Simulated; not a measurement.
# Diffusion barrier of O in SiMo3

How high is the barrier in SiMo3 when interstitial O hops to an equivalent place? Supercell of 16 sites; relaxed ends, then a climbing-image band.

Computed with an electronic-structure code (DFT PBE, scalar-relativistic, plane waves, PAW, unless a step's input says otherwise).

2 further runs of the same task are left out: 2 set aside as unsound or not needed.

## 1. The starting structure

Symmetry: Pm-3n, No. 223, cubic system. Conventional cell: a = 4.906 Å, b = 4.906 Å, c = 4.906 Å, α = 90.00°, β = 90.00°, γ = 90.00°. Si (site symmetry m-3) has 12 Mo at 2.74 Å in its first shell of neighbours. Mo (site symmetry -4m2) has 2 Mo at 2.45 Å and 4 Si at 2.74 Å in its first shell of neighbours.

Coordinates:

```xyz
8
Lattice="4.9065 0.0000 0.0000 0.0000 4.9065 0.0000 0.0000 0.0000 4.9065" Properties=species:S:1:pos:R:3 pbc="T T T"
Si    2.4532    2.4532    2.4532
Si    0.0000    0.0000    0.0000
Mo    0.0000    2.4532    1.2266
Mo    0.0000    2.4532    3.6798
Mo    2.4532    3.6798    0.0000
Mo    2.4532    1.2266    0.0000
Mo    3.6798    0.0000    2.4532
Mo    1.2266    0.0000    2.4532
```

It goes back to an entry of the Materials Project.

This cell was relaxed beforehand with the same method: volume 14.76 Å³/atom, gap on the mesh none (metal).

## 2. Relaxing the first end

The supercell's rows are -1 1 0; 0 1 -1; -1 0 -1 in vectors of the relaxed cell. Atom 17 is the O that will move.

input.yaml

```yaml
crystal:
  lattice:
    - [-4.906453371, 4.906453371, 0.0]
    - [0.0, 4.906453371, -4.906453371]
    - [-4.906453371, 0.0, -4.906453371]
  atoms:
    - { symbol: Si, position: [0.75, 0.75, 0.75] }
    - { symbol: Si, position: [0.25, 0.25, 0.25] }
    - { symbol: Si, position: [0.5, 0.5, 0.5] }
    - { symbol: Si, position: [1.0, 0.0, 1.0] }
    - { symbol: Mo, position: [0.875, 0.625, 0.125] }
    - { symbol: Mo, position: [0.375, 0.125, 0.625] }
    - { symbol: Mo, position: [0.125, 0.375, 0.875] }
    - { symbol: Mo, position: [0.625, 0.875, 0.375] }
    - { symbol: Mo, position: [0.125, 0.625, 0.375] }
    - { symbol: Mo, position: [0.625, 0.125, 0.875] }
    - { symbol: Mo, position: [0.875, 0.375, 0.625] }
    - { symbol: Mo, position: [0.375, 0.875, 0.125] }
    - { symbol: Mo, position: [0.875, 0.125, 0.375] }
    - { symbol: Mo, position: [0.375, 0.625, 0.875] }
    - { symbol: Mo, position: [0.625, 0.375, 0.125] }
    - { symbol: Mo, position: [0.125, 0.875, 0.625] }
    - { symbol: O, position: [0.1087889822, 0.1131926506, 0.6332792989] }
basis:
  ecutwfc: 420
  xc_grid: 2
kpoints:
  mp_grid: { grid: [4, 4, 4], shift: [0.0, 0.0, 0.0] }
hamiltonian:
  xc: pbe
scf:
  occupations: { method: gaussian, width: 0.1 }
output:
  forces: true
  stress: false
  eigenvalues: true
  write_density: true
  write_potential: true
  elf: true
  volumetric_format: npy
relax:
  adjacent_minimum: "off"
  f_tol: 0.02
  max_steps: 60
```

The run is started by

```console
$ dft run input.yaml --threads 4 --pin off --max-ram 10240MiB --backend cpu --events-out ev --progress --plain --runs-dir out
```

What it wrote, shortened:

```text
Warning: RAYON_NUM_THREADS=4 ignored (pool sized by the plan → 4); use --threads N
[...]
Pseudopotentials: kind: paw
Pseudopotential: Si, paw, valence charge 4, recommended cutoff 420 eV (normal), Si.paw
Pseudopotential: Mo, paw, valence charge 14, recommended cutoff 420 eV (normal), Mo.paw
Pseudopotential: O, paw, valence charge 6, recommended cutoff 420 eV (normal), O.paw
Functional definition: PBE
[...]
Crystal: 17 atoms, lattice volume = 236.229 Å³
Basis set: ecut = 420 eV, 4645 PW (Γ), exchange–correlation on 96×96×96 points (8 copies of the dense FFT grid, shifted against one another)
Bands: 114, of which v1, the nominal top of the filled ones, is band 95 counted from 1 (94 counted from 0)
Symmetry: 1 space group operations
Space group: P1 (ITA 1), of the structure as read, at distance tolerance 6.2e-5 Å
k-points: 36 of 64 (time reversal used)
[...]
SCF iter   1: F=—  HF=-62580.022374 eV  |F-HF|=—  |Δ(HF+E_count)|=         —  Δρ=9.67e-3  dr2=2.23e-1  ethr=1.77e-3  ⟨swp⟩=5.9  Hψ=14463  notcnv=0
[...]
relax step   1: F+E_penalty+E_count = -62579.98451651 eV  Δ(F+E_penalty+E_count) = +0.000e0 eV  max|allowed force component| = 1.131e1 eV/Å  Δτ_max = 0.0000 Å  (6 SCF iters, dr2 threshold 1.00e-5 eV, accepted)
[...]
relax step   6: F+E_penalty+E_count = -62584.74101357 eV  Δ(F+E_penalty+E_count) = -1.352e-1 eV  max|allowed force component| = 2.581e-1 eV/Å  Δτ_max = 0.1673 Å  (6 SCF iters, dr2 threshold 1.00e-4 eV, accepted)
[...]
relax step   7: F+E_penalty+E_count = -62584.76364944 eV  Δ(F+E_penalty+E_count) = -2.264e-2 eV  max|allowed force component| = 1.982e-1 eV/Å  Δτ_max = 0.0412 Å  (6 SCF iters, dr2 threshold 6.55e-6 eV, accepted)
```

## 3. The output, continued: O interstitial, charge +0, atoms relaxed

Output, continued, shortened:

```text
SCF iter   1: F=—  HF=-62584.772880 eV  |F-HF|=—  |Δ(HF+E_count)|=         —  Δρ=1.73e-3  dr2=6.49e-3  ethr=4.81e-5  ⟨swp⟩=2.0  Hψ=7036  notcnv=0  defer=359
[...]
relax step   8: F+E_penalty+E_count = -62584.77137364 eV  Δ(F+E_penalty+E_count) = -7.724e-3 eV  max|allowed force component| = 3.967e-2 eV/Å  Δτ_max = 0.0164 Å  (6 SCF iters, dr2 threshold 3.86e-6 eV, accepted)
[...]
relax step   9: F+E_penalty+E_count = -62584.77174924 eV  Δ(F+E_penalty+E_count) = -3.756e-4 eV  max|allowed force component| = 5.757e-3 eV/Å  Δτ_max = 0.0079 Å  (6 SCF iters, accepted)
SCF converged after 6 iterations
Free energy (F): -62584.771749 eV
[...]
E sigma→0 (E₀):  -62584.751554 eV
Entropy (-TS):   -0.040391 eV (-2.376 meV/atom)
Fermi energy:    19.909395 eV
[...]
--- Forces (eV/Å), atoms counted from 1 ---
  atom   1  Si     0.00164669     0.00148428     0.00095291
[...]
    - { symbol: Mo, position: [0.13218276306369747, 0.3872424830080487, 0.861848969268779] }
    - { symbol: Mo, position: [0.6152692856150828, 0.885787927551871, 0.36631139224841996] }
    - { symbol: Mo, position: [0.13051906484216141, 0.6155014775732269, 0.36634364902172023] }
    - { symbol: Mo, position: [0.6165877969717639, 0.13246015768862252, 0.8618143554820745] }
    - { symbol: Mo, position: [0.8583313286354218, 0.39698204265143344, 0.6094836114526319] }
    - { symbol: Mo, position: [0.37735848893364177, 0.8764247528965515, 0.11549233696631378] }
    - { symbol: Mo, position: [0.8855155326113637, 0.13078484145360916, 0.36637643216174276] }
    - { symbol: Mo, position: [0.38699437222062594, 0.6168569221335128, 0.8618476038778474] }
    - { symbol: Mo, position: [0.6286083474006305, 0.3775907788661448, 0.11551693701876278] }
    - { symbol: Mo, position: [0.13316857727208686, 0.8585515524830765, 0.6094774654694886] }
    - { symbol: O, position: [0.07945110886305412, 0.07975876995656178, 0.75909513343202] }
```

Wall time 6.5 min (4 threads of Intel Xeon at 2.50GHz (Skylake/Cascade Lake), shared host); peak memory 1.4 GiB.

The steps of the relaxation:

| step | energy from step 1 (eV/cell) | largest force component (eV/Å) |
| --- | --- | --- |
| 1 | 0.0000 | 11.3107 |
| 2 | -3.1670 | 3.3251 |
| 3 | -3.8626 | 1.5874 |
| 4 | -4.3357 | 1.3850 |
| 5 | -4.6213 | 0.8236 |
| 6 | -4.7565 | 0.2581 |
| 7 | -4.7791 | 0.1982 |
| 8 | -4.7869 | 0.0397 |
| 9 | -4.7872 | 0.0058 |

Step 1 is the start.

The atom that moved most is O17, by 0.72 Å.

For the maps the cell is shifted so that the defect's site lies at its middle.

Density in a lattice plane of the grid's cell (edges 6.94 and 6.94 Å, at 0.486 of the third edge), which holds Si and O.

Ten even steps from ' ' (0.07 e/Å³) to '@' (6.76 e/Å³):
```
                        ......                  
                        ..::--::..              
        ......            ::----::              
        ..::::..          ..::--::..            
        ....::::..            ......            
......    ......                                
..::--....          ....                        
..--==--..        ..::----..      ......        
  ..::::..          --##@@**::    ..::::..      
    ......          ..++@@@@++..  ..::::::..    
                      ..==**==..    ........    
                        ........                
                                                
                      ......                    
                      ..::::..                  
                        ..::....                
                          ....      ..::::..    
                                    ..::----::  
                                      ..::--::..
                                        ........
```
Columns run along the first of these edges and rows up along the second, over one cell in 24 and 20 even steps from the bottom left corner. Atoms in the plane (fractional): Si at (0.18, 0.18), O at (0.51, 0.51).

ELF in the same plane.

Ten even steps from ' ' (0.12) to '@' (0.81):
```
..::--::....::==++--..  ::==--::..----::    ....
----::......  ..----::..--**##++::..::----::::::
==--....::==--::..::::..::++####++..  --====--==
----::..--++**++::..::..  ::++##++::  ::----::::
  ..::::--++**++--          ::====::..::==--..  
::----::::------..          ..::::::::--==--....
==****++--::::    ::++**==..  ..::::::::----::::
==######==::..  ..**@@@@@@%%--  ..====::..::--..
..==****==..      ++@@%%++%%@@--  --**++::..::::
::..::----..      ::%%@@==++@@%%..::++**==::..::
--::..  ......::..  --%%@@%%@@@@--  ::++==::..::
==++==--::::----::    ..++@@@@##--    ..::..  ::
++######**++==--::......  ..::::..    ........--
**##**++**##**==::..--++++::        ..::------==
##**==::::==****--  ..++****==::::..    ..::--++
**##--..==::--##**::..::==++++--::::::::......--
--****--::::..++##++--....::::::::::==++++==::..
..==##**==::::++##**==--::::....::::--**####++..
  ::++####****####++--::::::------::..--**##**--
..::--==++****##**==..  ......::====::  ..====--
```
Columns run along the first of these edges and rows up along the second, over one cell in 24 and 20 even steps from the bottom left corner. Atoms in the plane (fractional): Si at (0.18, 0.18), O at (0.51, 0.51).

Both are smooth fields of the valence electrons: close to the nuclei they are not physical.

The highest ELF values outside the cores: 0.86 on the O–Si line, 0.7 Å from O; 0.84 in the shell around O, 0.6 Å from O; 0.76 on the Si–Mo line, 0.9 Å from Si.

## 4. The band, a jump of 1.51 Å

The first end is the relaxed cell above; the second is its image under a symmetry operation of the host.

input.yaml

```yaml
crystal:
  lattice:
    - [-4.906453371, 4.906453371, 0.0]
    - [0.0, 4.906453371, -4.906453371]
    - [-4.906453371, 0.0, -4.906453371]
  atoms:
    - { symbol: Si, position: [0.7474082374, 0.7474152457, 0.7541664713] }
    - { symbol: Si, position: [0.2510387111, 0.2510455808, 0.2432571863] }
    - { symbol: Si, position: [0.5005814524, 0.5005612811, 0.4946742823] }
    - { symbol: Si, position: [0.9761903068, -0.0237969, 1.0679129072] }
    - { symbol: Mo, position: [0.8720035575, 0.6244387189, 0.1268211003] }
    - { symbol: Mo, position: [0.3924412516, 0.1289238566, 0.6208190479] }
    - { symbol: Mo, position: [0.1279929632, 0.3827986228, 0.8731788997] }
    - { symbol: Mo, position: [0.6110794858, 0.8813440674, 0.3776413227] }
    - { symbol: Mo, position: [0.126329265, 0.6110576174, 0.3776735795] }
    - { symbol: Mo, position: [0.6123979971, 0.1280162975, 0.8731442859] }
    - { symbol: Mo, position: [0.8541415288, 0.3925381825, 0.6208135419] }
    - { symbol: Mo, position: [0.3731686891, 0.8719808927, 0.1268222674] }
    - { symbol: Mo, position: [0.8813257328, 0.1263409813, 0.3777063626] }
    - { symbol: Mo, position: [0.3828045724, 0.6124130619, 0.8731775343] }
    - { symbol: Mo, position: [0.6244185476, 0.3731469187, 0.1268468675] }
    - { symbol: Mo, position: [0.1289787774, 0.8541076923, 0.6208073959] }
    - { symbol: O, position: [0.075261309, 0.0753149098, 0.7704250639] }
basis:
  ecutwfc: 420
  xc_grid: 2
kpoints:
  mp_grid: { grid: [4, 4, 4], shift: [0.0, 0.0, 0.0] }
hamiltonian:
  xc: pbe
scf:
  occupations: { method: gaussian, width: 0.1 }
output:
  forces: true
neb:
  images: 5
  f_tol: 0.05
  max_iterations: 70
  order_check: false
  final_atoms:
    - { symbol: Si, position: [0.7453414782, 0.7567428137, 0.7489544192] }
    - { symbol: Si, position: [0.2489899545, 0.2458335287, 0.2525847543] }
    - { symbol: Si, position: [0.4958170157, 0.5053257177, 0.4994387189] }
    - { symbol: Si, position: [1.020306314, -0.0679129072, 1.0237969] }
    - { symbol: Mo, position: [0.8700648758, 0.6223586773, 0.1186559326] }
    - { symbol: Mo, position: [0.3839704858, 0.1268211003, 0.6172013772] }
    - { symbol: Mo, position: [0.1421841561, 0.3791809521, 0.8710761434] }
    - { symbol: Mo, position: [0.6232633767, 0.8731788997, 0.3755612811] }
    - { symbol: Mo, position: [0.1150604619, 0.6223264205, 0.3889423826] }
    - { symbol: Mo, position: [0.6135585806, 0.1268557141, 0.8719837025] }
    - { symbol: Mo, position: [0.8674932532, 0.3791864581, 0.6074618175] }
    - { symbol: Mo, position: [0.3719718492, 0.8731777326, 0.1280191073] }
    - { symbol: Mo, position: [0.8683951687, 0.1268224657, 0.3875869381] }
    - { symbol: Mo, position: [0.3853730767, 0.6222936374, 0.8736590187] }
    - { symbol: Mo, position: [0.6038938657, 0.3791926041, 0.1458923077] }
    - { symbol: Mo, position: [0.1244123337, 0.8731531325, 0.6268530813] }
    - { symbol: O, position: [-0.0789987173, 0.2295749361, 0.9246850902] }
```

The run is started by

```console
$ dft run input.yaml --threads 4 --pin off --max-ram 10240MiB --backend cpu --events-out ev --progress --plain --runs-dir out
```

What it wrote, shortened:

```text
Warning: neb: disabling space-group detection — the band's intermediate images generally break the endpoint symmetry, so no spatial operation reduces the k-mesh or symmetrises the density, except that a semilocal band can use its path's symmetry ahead of convergence; time reversal is [...]
Warning: RAYON_NUM_THREADS=4 ignored (pool sized by the plan → 4); use --threads N
[...]
Pseudopotentials: kind: paw
Pseudopotential: Si, paw, valence charge 4, recommended cutoff 420 eV (normal), Si.paw
Pseudopotential: Mo, paw, valence charge 14, recommended cutoff 420 eV (normal), Mo.paw
Pseudopotential: O, paw, valence charge 6, recommended cutoff 420 eV (normal), O.paw
Functional definition: PBE
[...]
parallel-image band execution: 4 concurrent image workers
NEB image 0
Crystal: 17 atoms, lattice volume = 236.229 Å³
Basis set: ecut = 420 eV, 4645 PW (Γ), exchange–correlation on 96×96×96 points (8 copies of the dense FFT grid, shifted against one another)
Bands: 114, of which v1, the nominal top of the filled ones, is band 95 counted from 1 (94 counted from 0)
Symmetry: 1 space group operations
k-points: 36 of 64 (time reversal used)
[...]
SCF iter   1: F=—  HF=-62584.795515 eV  |F-HF|=—  |Δ(HF+E_count)|=         —  Δρ=7.52e-3  dr2=1.37e-1  ethr=1.77e-3  ⟨swp⟩=6.0  Hψ=14538  notcnv=0
[...]
NSCF: frozen V_eff on 36 k-points
NEB image 6
[...]
NSCF: frozen V_eff on 36 k-points
NEB end point (image 0): max|allowed force component| = 5.782e-3 eV/Å (the criterion of neb.relax_end_points is 1.000e-2)
NEB end point (image 6): max|allowed force component| = 5.782e-3 eV/Å (the criterion of neb.relax_end_points is 1.000e-2)
NEB image 1
[...]
NEB image 2
[...]
NEB image 3
[...]
NEB image 4
[...]
NEB image 5
[...]
NEB iter   1: max|band force component| = 1.272e1 eV/Å  barrier→ = 2.6272 eV  barrier← = 2.6272 eV  Δτ_max = 0.1034 Å  (49 SCF iters)
NEB image 1
[...]
SCF iter   4: F=—  HF=-62584.511146 eV  |F-HF|=—  |Δ(HF+E_count)|=   9.91e-5  Δρ=1.42e-4  dr2=4.86e-5  ethr=4.61e-7  ⟨swp⟩=2.0  Hψ=5787  notcnv=0
```

## 5. More of the same log: climbing-image band for the jump of O by 1.51 Å

Output, continued, shortened:

```text
SCF iter   5: F=—  HF=-62584.510729 eV  |F-HF|=—  |Δ(HF+E_count)|=   4.16e-4  Δρ=3.22e-5  dr2=3.03e-6  ethr=2.56e-8  ⟨swp⟩=2.0  Hψ=5795  notcnv=0
[...]
NEB image 2
[...]
NEB image 3
[...]
NEB image 4
[...]
NEB image 5
[...]
NEB iter   2: max|band force component| = 6.807e0 eV/Å  barrier→ = 1.0109 eV  barrier← = 1.0109 eV  Δτ_max = 0.1336 Å  (33 SCF iters)
[...]
NEB iter   8: max|band force component| = 3.361e-1 eV/Å  barrier→ = 0.0590 eV  barrier← = 0.0590 eV  CI = image 5  Δτ_max = 0.0121 Å  (30 SCF iters)
[...]
NEB iter   9: max|band force component| = 1.008e-1 eV/Å  barrier→ = 0.0583 eV  barrier← = 0.0583 eV  CI = image 5  Δτ_max = 0.0098 Å  (30 SCF iters)
NEB image 1
[...]
NEB image 2
[...]
SCF iter   1: F=—  HF=-62584.758493 eV  |F-HF|=—  |Δ(HF+E_count)|=         —  Δρ=3.84e-4  dr2=1.01e-3  ethr=5.32e-7  ⟨swp⟩=1.0  Hψ=14517  notcnv=0
[...]
```

## 6. More of the same log: climbing-image band for the jump of O by 1.51 Å

The log, continued, shortened:

```text
SCF iter   2: F=—  HF=-62584.758416 eV  |F-HF|=—  |Δ(HF+E_count)|=   7.72e-5  Δρ=1.92e-4  dr2=2.91e-4  ethr=5.31e-7  ⟨swp⟩=1.0  Hψ=4104  notcnv=0
[...]
NEB image 3
[...]
NEB image 4
[...]
NEB image 5
[...]
SCF iter   6: F=-62584.713494 eV  HF=-62584.713494 eV  |F-HF|=9.75e-10  |Δ(HF+E_count)|=   8.59e-9  Δρ=1.00e-6  dr2=2.10e-9  ethr=2.50e-11  ⟨swp⟩=2.0  Hψ=12515  notcnv=0
[...]
NEB image 1
NSCF: frozen V_eff on 36 k-points
NEB image 2
NSCF: frozen V_eff on 36 k-points
NEB image 3
NSCF: frozen V_eff on 36 k-points
NEB image 4
NSCF: frozen V_eff on 36 k-points
NEB image 5
NSCF: frozen V_eff on 36 k-points
[...]
NEB iter  10: max|band force component| = 4.341e-2 eV/Å  barrier→ = 0.0583 eV  barrier← = 0.0583 eV  CI = image 5  Δτ_max = 0.0000 Å  (30 SCF iters)
WARN: NEB end point (image 0): the path dips 0.129842 eV below it before the top, so the barrier from the dip is that much higher. The path crosses a lower well, or the end point is a saddle point, which neb.relax_end_points tests for
[...]
    - { symbol: Mo, position: [0.8656896264824772, 0.6221755882060462, 0.12432401387009956] }
    - { symbol: Mo, position: [0.374837485076191, 0.12795267808955252, 0.6226101418615624] }
    - { symbol: Mo, position: [0.14262169536375058, 0.38668681250602643, 0.8810386485894198] }
    - { symbol: Mo, position: [0.6155805276493147, 0.8761251500016384, 0.3806383187009209] }
    - { symbol: Mo, position: [0.12125102898972129, 0.6154142060047262, 0.38881536004727446] }
    - { symbol: Mo, position: [0.617047785657113, 0.12399603929936726, 0.8728542307520464] }
    - { symbol: Mo, position: [0.8548020328673458, 0.3846332697775721, 0.6036597777187485] }
    - { symbol: Mo, position: [0.3738297674879194, 0.8708890921380357, 0.1290294206894056] }
    - { symbol: Mo, position: [0.8675851799389172, 0.12308771433638854, 0.38596613069421837] }
    - { symbol: Mo, position: [0.3799867411876823, 0.6281390593403549, 0.8738574219644146] }
    - { symbol: Mo, position: [0.6209673667159035, 0.37200633499141506, 0.12842398228117818] }
    - { symbol: Mo, position: [0.12177028813442936, 0.8702881007887532, 0.6275871536883607] }
    - { symbol: O, position: [-0.022528997133265838, 0.21816874014107424, 0.8770804644840721] }
```

It took 45 min on 4 threads of Intel Xeon at 2.50GHz (Skylake/Cascade Lake), shared host; peak memory 3.9 GiB.

[end of part 1 of 2]
